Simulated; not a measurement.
# BaSi8: what a guessed cell relaxes into

Where does this trial cell of BaSi8 go when cell and atoms are let free?

Method: DFT PBE+D3(BJ), scalar-relativistic, plane waves, PAW.

## Step 1: Starting point

It takes space group Pm (No. 6, monoclinic). Conventional cell: a = 6.733 Å, b = 3.887 Å, c = 8.809 Å, α = 90.00°, β = 90.00°, γ = 90.00°. Ba (site symmetry m) has 7 Si at 2.78 to 2.93 Å as nearest neighbours. Si (site symmetry m) has 3 Si at 2.42 Å and 2 Ba at 2.93 Å as nearest neighbours. Si (site symmetry m) is surrounded by 3 Si at 2.42 Å and 1 Ba at 2.93 Å. Si (site symmetry m) is surrounded by 3 Si at 2.42 Å and 1 Ba at 2.78 Å. Around Si (site symmetry m) lie 3 Si at 2.42 Å. Only part of the 9 independent sites is listed.

As a file:

```
Ba Si
1.0
     6.73271    0.00000    0.00000
     0.00000    3.88713    0.00000
     0.00000    0.00000    8.80942
Ba Si
1 8
Direct
  0.83333 0.50000 0.68389
  0.66667 0.00000 0.89772
  0.16667 0.50000 0.89772
  0.83333 0.50000 0.00000
  0.33333 0.00000 0.00000
  0.00000 0.00000 0.36779
  0.50000 0.50000 0.36779
  0.66667 0.00000 0.47007
  0.16667 0.50000 0.47007
```

A structure generator made this guess: Ba between sheets of the Ge type, stage 2 (Pm, No. 6). The dimensions are guesses.

## Step 2: The guess as it stands, on a coarse mesh

File input.yaml:

```yaml
crystal:
  lattice:
    - [6.73270666, 0.0, 0.0]
    - [0.0, 3.88713038, 0.0]
    - [0.0, 0.0, 8.8094212]
  atoms:
    - { symbol: Ba, position: [0.83333333, 0.5, 0.68389403] }
    - { symbol: Si, position: [0.66666667, 0.0, 0.89772136] }
    - { symbol: Si, position: [0.16666667, 0.5, 0.89772136] }
    - { symbol: Si, position: [0.83333333, 0.5, 0.0] }
    - { symbol: Si, position: [0.33333333, 0.0, 0.0] }
    - { symbol: Si, position: [0.0, 0.0, 0.36778807] }
    - { symbol: Si, position: [0.5, 0.5, 0.36778807] }
    - { symbol: Si, position: [0.66666667, 0.0, 0.47006671] }
    - { symbol: Si, position: [0.16666667, 0.5, 0.47006671] }
basis:
  ecutwfc: 420
kpoints:
  mp_grid: { grid: [4, 4, 2] }
hamiltonian:
  xc: pbe
  dispersion: d3bj
scf:
  occupations: { method: gaussian, width: 0.1 }
  lower_state_search: "off"
output:
  forces: true
  stress: true
  eigenvalues: true
```

On the command line:

```sh
> dft run input.yaml --threads 1 --pin off --max-ram 2560MiB --backend cpu --events-out ev --progress --plain --runs-dir out
```

The log of the run (excerpt; [...] marks lines left out):

```text
[...]
SCF converged after 9 iterations
Free energy (F): -11033.199963 eV
[...]
E sigma→0 (E₀):  -11033.189609 eV
Entropy (-TS):   -0.020709 eV (-2.301 meV/atom)
Fermi energy:    5.127285 eV
[...]
--- Forces (eV/Å), atoms counted from 1 ---
  atom   1  Ba    -0.10651487     0.00000000    -2.11450711
  atom   2  Si    -1.04300747     0.00000000     2.10267278
  atom   3  Si     1.21914254     0.00000000     1.71241704
  atom   4  Si    -0.00769648     0.00000000     1.81572412
  atom   5  Si    -0.08216642     0.00000000    -0.91359530
  atom   6  Si     0.08533750     0.00000000     0.51001644
  atom   7  Si    -0.01043609     0.00000000     0.48837578
  atom   8  Si    -1.09433809     0.00000000    -1.99531045
[...]
--- Stress (GPa, compression-positive) ---
       -2.151658       0.000000      -0.042816
        0.000000      -0.600360       0.000000
       -0.042816       0.000000       3.744911
  P = ⅓ Tr σ = 0.3310 GPa (3.310 kbar)
--- Band table (eV; the first three rows and the last of 18) ---
[...]
```

Wall time 9.6 s (1 thread of Arm Neoverse V2, shared host); peak memory 0.41 GiB.

Read-out: pressure 0.3 GPa, largest force 2.35 eV/Å, gap on this mesh none (metal). A cheap, loose relaxation comes first.

(Continued in part 2 of 3.)
